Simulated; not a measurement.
## Nudged elastic band run: Si8GeO16

Input file:

```yaml
crystal:
  lattice:
    - [-4.986, -4.986, 0.0]
    - [4.986, -4.986, 0.0]
    - [0.0, 0.0, 6.977]
  atoms:
    - { symbol: Si, position: [0.20614829, 0.50742823, -0.02353591] }
    - { symbol: Si, position: [0.02769518, 0.22368254, 0.22945694] }
    - { symbol: Si, position: [0.79011203, 0.47869829, 0.50182417] }
    - { symbol: Si, position: [-0.01442088, 0.81809728, 0.7351272] }
    - { symbol: O, position: [0.30391348, 0.58103009, 0.17844814] }
    - { symbol: O, position: [0.9498557, 0.34025504, 0.41376073] }
    - { symbol: O, position: [0.70027163, 0.38786311, 0.69282121] }
    - { symbol: O, position: [0.10449774, 0.69059918, 0.88357518] }
    - { symbol: O, position: [0.90400813, 0.67847617, 0.56100846] }
    - { symbol: O, position: [0.63006417, 0.51847324, 0.34061738] }
    - { symbol: O, position: [0.05056322, 0.34640795, 0.03343953] }
    - { symbol: O, position: [0.35493424, 0.43210512, 0.8203429] }
    - { symbol: Si, position: [0.70271384, -0.0085308, 0.02253276] }
    - { symbol: Si, position: [0.48894912, 0.68751847, 0.27535974] }
    - { symbol: Si, position: [0.27450702, -0.00946641, 0.47581028] }
    - { symbol: Si, position: [0.50912667, 0.27061332, 0.75841567] }
    - { symbol: O, position: [0.86704124, 0.0575905, 0.17986352] }
    - { symbol: O, position: [0.43511728, 0.81281966, 0.46103623] }
    - { symbol: O, position: [0.11945201, 0.98676012, 0.65940156] }
    - { symbol: O, position: [0.56721974, 0.16545904, 0.96029427] }
    - { symbol: O, position: [0.43277182, 0.13839041, 0.5899717] }
    - { symbol: O, position: [0.23341759, 0.14239231, 0.29118424] }
    - { symbol: O, position: [0.57707565, 0.82177019, 0.11042074] }
    - { symbol: O, position: [0.8006721, 0.91074536, 0.830341] }
    - { symbol: Ge, position: [0.03195237, 0.76900518, 0.28430874] }
basis:
  ecutwfc: 420.0
kpoints:
  mp_grid: { grid: [2, 2, 2] }
hamiltonian:
  xc: pbe
  pseudopotentials: { kind: paw, paw: { folder: soft_1 } }
scf:
  occupations: { method: fermi_dirac, width: 0.02 }
  lower_state_search: "off"
neb:
  images: 5
  f_tol: 0.03
  initial_path: idpp
  max_iterations: 80
  spring: 1.0
  final_atoms:
    - { symbol: Si, position: [0.18194696, 0.48437047, -0.01520361] }
    - { symbol: Si, position: [0.00781357, 0.20309265, 0.27372449] }
    - { symbol: Si, position: [0.77580021, 0.5296898, 0.47855132] }
    - { symbol: Si, position: [0.01003721, 0.77381451, 0.72657815] }
    - { symbol: O, position: [0.31005697, 0.60473272, 0.13147676] }
    - { symbol: O, position: [0.94175577, 0.36873019, 0.429685] }
    - { symbol: O, position: [0.65742102, 0.45149531, 0.66141587] }
    - { symbol: O, position: [0.01229387, 0.61708897, 0.90893505] }
    - { symbol: O, position: [0.85763469, 0.7347262, 0.54181085] }
    - { symbol: O, position: [0.65426499, 0.55332113, 0.28190949] }
    - { symbol: O, position: [0.09091237, 0.29956313, 0.08180309] }
    - { symbol: O, position: [0.32055818, 0.40244989, 0.81011543] }
    - { symbol: Si, position: [0.7296553, 0.01025821, 0.00841805] }
    - { symbol: Si, position: [0.49204469, 0.7076561, 0.22512097] }
    - { symbol: Si, position: [0.31228542, -0.01163475, 0.52654557] }
    - { symbol: Si, position: [0.52130265, 0.29046785, 0.75078767] }
    - { symbol: O, position: [0.83343995, 0.06849589, 0.21096225] }
    - { symbol: O, position: [0.4176758, 0.80388195, 0.42754614] }
    - { symbol: O, position: [0.189073, 0.93329212, 0.71334568] }
    - { symbol: O, position: [0.61448052, 0.20200518, 0.9412682] }
    - { symbol: O, position: [0.48185666, 0.12954872, 0.59034907] }
    - { symbol: O, position: [0.17551906, 0.07671425, 0.36396673] }
    - { symbol: O, position: [0.56632921, 0.85776129, 0.06984124] }
    - { symbol: O, position: [0.86310325, 0.9322676, 0.84174333] }
    - { symbol: Ge, position: [0.23019355, 0.53179132, 0.53361657] }
  order_check: true
```

Command:

```bash
$ dft run input.yaml --threads 2 --pin off --max-ram 5120MiB --backend cpu --events-out ev --progress --plain --runs-dir out
```

Output, in part (warnings, iteration lines):

```
NEB end point (image 0): max|allowed force component| = 1.900e-2 eV/Å (the criterion of neb.relax_end_points is 1.000e-2)
NEB end point (image 6): max|allowed force component| = 1.133e-2 eV/Å (the criterion of neb.relax_end_points is 1.000e-2)
NEB iter   1: max|band force component| = 1.339e0 eV/Å  barrier→ = 2.0286 eV  barrier← = 2.0289 eV  Δτ_max = 0.1441 Å  (92 SCF iters)
NEB iter   2: max|band force component| = 9.293e-1 eV/Å  barrier→ = 1.7598 eV  barrier← = 1.7600 eV  Δτ_max = 0.1657 Å  (57 SCF iters)
NEB iter   3: max|band force component| = 5.898e-1 eV/Å  barrier→ = 1.4768 eV  barrier← = 1.4770 eV  Δτ_max = 0.0733 Å  (58 SCF iters)
NEB iter   4: max|band force component| = 6.215e-1 eV/Å  barrier→ = 1.3761 eV  barrier← = 1.3763 eV  Δτ_max = 0.0374 Å  (51 SCF iters)
NEB iter   5: max|band force component| = 4.411e-1 eV/Å  barrier→ = 1.2982 eV  barrier← = 1.2984 eV  CI = image 3  Δτ_max = 0.0369 Å  (45 SCF iters)
NEB iter   6: max|band force component| = 3.353e-1 eV/Å  barrier→ = 1.2881 eV  barrier← = 1.2884 eV  CI = image 3  Δτ_max = 0.0367 Å  (41 SCF iters)
NEB iter   7: max|band force component| = 3.267e-1 eV/Å  barrier→ = 1.2813 eV  barrier← = 1.2816 eV  CI = image 3  Δτ_max = 0.0368 Å  (41 SCF iters)
NEB iter   8: max|band force component| = 3.124e-1 eV/Å  barrier→ = 1.2722 eV  barrier← = 1.2725 eV  CI = image 3  Δτ_max = 0.0729 Å  (43 SCF iters)
[... lines left out ...]
NEB iter  80: max|band force component| = 1.553e0 eV/Å  barrier→ = 1.5853 eV  barrier← = 1.5856 eV  CI = image 4  Δτ_max = 0.2000 Å  (44 SCF iters)
Error: NEB band did not converge after 80 iterations: max|band force component| = 1.55e0 eV/Å (threshold 3.0e-2); raise `neb.max_iterations` in a new run, which can start from the last band evaluated (`neb.initial_path`, with `crystal.atoms` and `neb.final_atoms` set to its first and last images), …
```

The run ended unconverged. The band didn't meet its force threshold, so its energies are provisional: the largest band force was still 1.55 eV/Å, and over the last iterations the top moved between 1.05 and 1.59 eV. Neighbouring images lie up to 4.0 Å apart, so the band is torn or far too coarse. Limits of this set-up: coarse k mesh, a small cell, in which the defect meets its images, a typed lattice constant that wasn't relaxed here.

Final band:

```json
{"image": "0", "path coordinate (Å)": "0.00", "energy (eV)": "0.00"}
{"image": "1", "path coordinate (Å)": "4.01", "energy (eV)": "0.73"}
{"image": "2", "path coordinate (Å)": "7.69", "energy (eV)": "0.34"}
{"image": "3", "path coordinate (Å)": "11.36", "energy (eV)": "0.60"}
{"image": "4", "path coordinate (Å)": "15.03", "energy (eV)": "1.59"}
{"image": "5", "path coordinate (Å)": "16.44", "energy (eV)": "0.33"}
{"image": "6", "path coordinate (Å)": "17.85", "energy (eV)": "0.00"}
```

The run took 71 min on 2 threads of Arm Neoverse V1, with other jobs on the host, peak memory 1.3 GiB.
